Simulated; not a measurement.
# BaBCl3: from a guess to a relaxed structure

Aim: relax a trial structure of BaBCl3 and see where it ends.

Method: DFT PBE, scalar-relativistic, plane waves, PAW.

**1. The system as given**

The structure is cubic, space group Pm-3m (No. 221). Conventional cell: a = 4.741 Å, b = 4.741 Å, c = 4.741 Å, α = 90.00°, β = 90.00°, γ = 90.00°. Ba (site symmetry m-3m) is surrounded by 12 Cl at 3.35 Å. B (site symmetry m-3m) is surrounded by 6 Cl at 2.37 Å. Around Cl (site symmetry 4/mmm) lie 2 B at 2.37 Å and 4 Ba at 3.35 Å and 8 Cl at 3.35 Å.

As a file:

```cif
data_structure
_symmetry_space_group_name_H-M 'P 1'
_symmetry_Int_Tables_number 1
_cell_length_a 4.7407
_cell_length_b 4.7407
_cell_length_c 4.7407
_cell_angle_alpha 90.000
_cell_angle_beta 90.000
_cell_angle_gamma 90.000
_cell_volume 106.54
loop_
_atom_site_label
_atom_site_type_symbol
_atom_site_fract_x
_atom_site_fract_y
_atom_site_fract_z
_atom_site_occupancy
Ba1 Ba 0.50000 0.50000 0.50000 1
B1 B 0.00000 0.00000 0.00000 1
Cl1 Cl 0.50000 0.00000 0.00000 1
Cl2 Cl 0.00000 0.00000 0.50000 1
Cl3 Cl 0.00000 0.50000 0.00000 1
```

A structure generator made this guess: species swapped into a database cell of SrSnO3 (Pm-3m, No. 221), with Ba on the Sr sites, B on the Sn sites and Cl on the O sites. Lengths come from tabulated atomic sizes and are only a guess.

**2. The guess as it stands, on a coarse mesh**

File input.yaml:

```yaml
crystal:
  lattice:
    - [4.74067761, 0.0, 0.0]
    - [0.0, 4.74067761, 0.0]
    - [0.0, 0.0, 4.74067761]
  atoms:
    - { symbol: Ba, position: [0.5, 0.5, 0.5] }
    - { symbol: B, position: [0.0, 0.0, 0.0] }
    - { symbol: Cl, position: [0.5, 0.0, 0.0] }
    - { symbol: Cl, position: [0.0, 0.0, 0.5] }
    - { symbol: Cl, position: [0.0, 0.5, 0.0] }
basis:
  ecutwfc: 420
kpoints:
  mp_grid: { grid: [4, 4, 4] }
hamiltonian:
  xc: pbe
scf:
  occupations: { method: gaussian, width: 0.1 }
  lower_state_search: "off"
output:
  forces: true
  stress: true
  eigenvalues: true
```

Command:

```
dft run input.yaml --threads 1 --pin off --max-ram 2560MiB --backend cpu --events-out ev --progress --plain --runs-dir out
```

Output, shortened:

```text
[...]
SCF converged after 7 iterations
Free energy (F): -9348.019317 eV
[...]
E sigma→0 (E₀):  -9348.015396 eV
Entropy (-TS):   -0.007842 eV (-1.568 meV/atom)
Fermi energy:    9.594369 eV
[...]
--- Forces (eV/Å), atoms counted from 1 ---
  atom   1  Ba     0.00000000    -0.00000000     0.00000000
  atom   2  B     -0.00000000    -0.00000000     0.00000000
  atom   3  Cl     0.00000000    -0.00000000     0.00000000
  atom   4  Cl     0.00000000     0.00000000    -0.00000000
  atom   5  Cl    -0.00000000    -0.00000000     0.00000000
[...]
--- Stress (GPa, compression-positive) ---
        4.117132       0.000000       0.000000
        0.000000       4.117132       0.000000
        0.000000       0.000000       4.117132
  P = ⅓ Tr σ = 4.1171 GPa (41.171 kbar)
--- Band table (eV; the first three rows and the last of 10) ---
  k-point 0: bands = ["-20.3290", "-8.8495", "-7.4923", "-7.4923", "-5.4935", "-5.4935", "-5.4935", "1.7883", "1.7883", "1.7883", "4.2617", "4.2617", "4.2617", "4.5541", "4.9886", "4.9886", "4.9886", "9.6508", "9.6508", "10.8846", "10.8846", "10.8846"]
[...]
```

Wall time 0.94 s (1 thread of Intel Xeon 6975P-C (Granite Rapids), shared host); peak memory 0.48 GiB.

The probe gives pressure 4.1 GPa, largest force 0.00 eV/Å, gap on this mesh none (metal). A guess like this is first relaxed loosely on the coarse mesh.

**3. Rough relaxation on the coarse mesh**

Edit input.yaml of step 2 so:

```diff
@@ -24 +24,6 @@
   eigenvalues: true
+relax:
+  adjacent_minimum: "off"
+  f_tol: 0.04
+  max_steps: 70
+  cell: { stress_tol: 0.4 }
```

Command:

```
dft run input.yaml --threads 1 --pin off --max-ram 2560MiB --backend cpu --events-out ev --progress --plain --runs-dir out
```

Output, shortened:

```text
Warning: RAYON_NUM_THREADS=1 ignored (pool sized by the plan → 1); use --threads N
[...]
Pseudopotentials: kind: paw
Pseudopotential: Ba, paw, valence charge 10, recommended cutoff 420 eV (normal), Ba.paw
Pseudopotential: B, paw, valence charge 3, recommended cutoff 420 eV (normal), B.paw
Pseudopotential: Cl, paw, valence charge 7, recommended cutoff 420 eV (normal), Cl.paw
Functional definition: PBE
[...]
Crystal: 5 atoms, lattice volume = 106.542 Å³
Basis set: ecut = 420 eV, 2103 PW (Γ), exchange–correlation on 64×64×64 points (8 copies of the dense FFT grid, shifted against one another)
Bands: 22, of which v1, the nominal top of the filled ones, is band 17 counted from 1 (16 counted from 0)
Symmetry: 48 space group operations
Space group: Pm-3m (ITA 221), of the structure as read, at distance tolerance 4.7e-5 Å
k-points: 10 of 64
[...]
--- Relaxed structure (3 steps of the walk, 3 accepted, 1 SCFs on fresh bases) ---
  F+E_penalty+E_count = -9348.17615677 eV   max|allowed force component| = 1.852e-30 eV/Å   (the final SCF, on the basis selected at the relaxed cell)
  cell:  # Å, volume = 119.0939 Å³
    - [4.919978739578451, 2.557875707389297e-34, -8.345696425678021e-34]
    - [5.1257822999056115e-34, 4.919978739578451, -6.419766481290786e-35]
    - [-1.0913603018194335e-33, -6.419766481290786e-35, 4.919978739578451]
  atoms:
    - { symbol: Ba, position: [0.5, 0.5, 0.5] }
    - { symbol: B, position: [4.1471992964546556e-36, 1.163754904614132e-37, -3.173877012630532e-38] }
    - { symbol: Cl, position: [0.5, -1.153175314573864e-36, -2.4333057096627542e-37] }
    - { symbol: Cl, position: [4.1471992964523564e-36, 1.5975180963472586e-36, 0.5] }
    - { symbol: Cl, position: [4.147199296458504e-36, 0.5, -4.5492237180704035e-37] }
```

Wall time 3.9 s (1 thread of Intel Xeon 6975P-C (Granite Rapids), shared host); peak memory 0.51 GiB.

Relaxation path:

```csv
step,energy from step 1 (eV/cell),largest force component (eV/Å),pressure (GPa),volume (Å³)
1,0.0000,0.0000,4.12,106.54
2,-0.1467,0.0000,0.91,116.07
3,-0.1554,0.0000,0.06,119.09
4,-0.1568,0.0000,0.07,119.09
```

Step 1 is the start. Step 4 repeats the geometry before it on a plane-wave basis chosen anew for that cell, so its energy need not be comparable with the rows above.

|  | before | after | change |
| --- | --- | --- | --- |
| a (Å) | 4.741 | 4.920 | +3.8 % |
| b (Å) | 4.741 | 4.920 | +3.8 % |
| c (Å) | 4.741 | 4.920 | +3.8 % |
| volume (Å³/atom) | 21.31 | 23.82 | +11.8 % |
| shortest distance (Å) | 2.370 | 2.460 | +3.8 % |
| space group (0.01 Å) | Pm-3m | Pm-3m | same |

The run keeps the 48 symmetry operations of the start, so it could not have lowered the symmetry.

(Continued in part 2 of 2.)
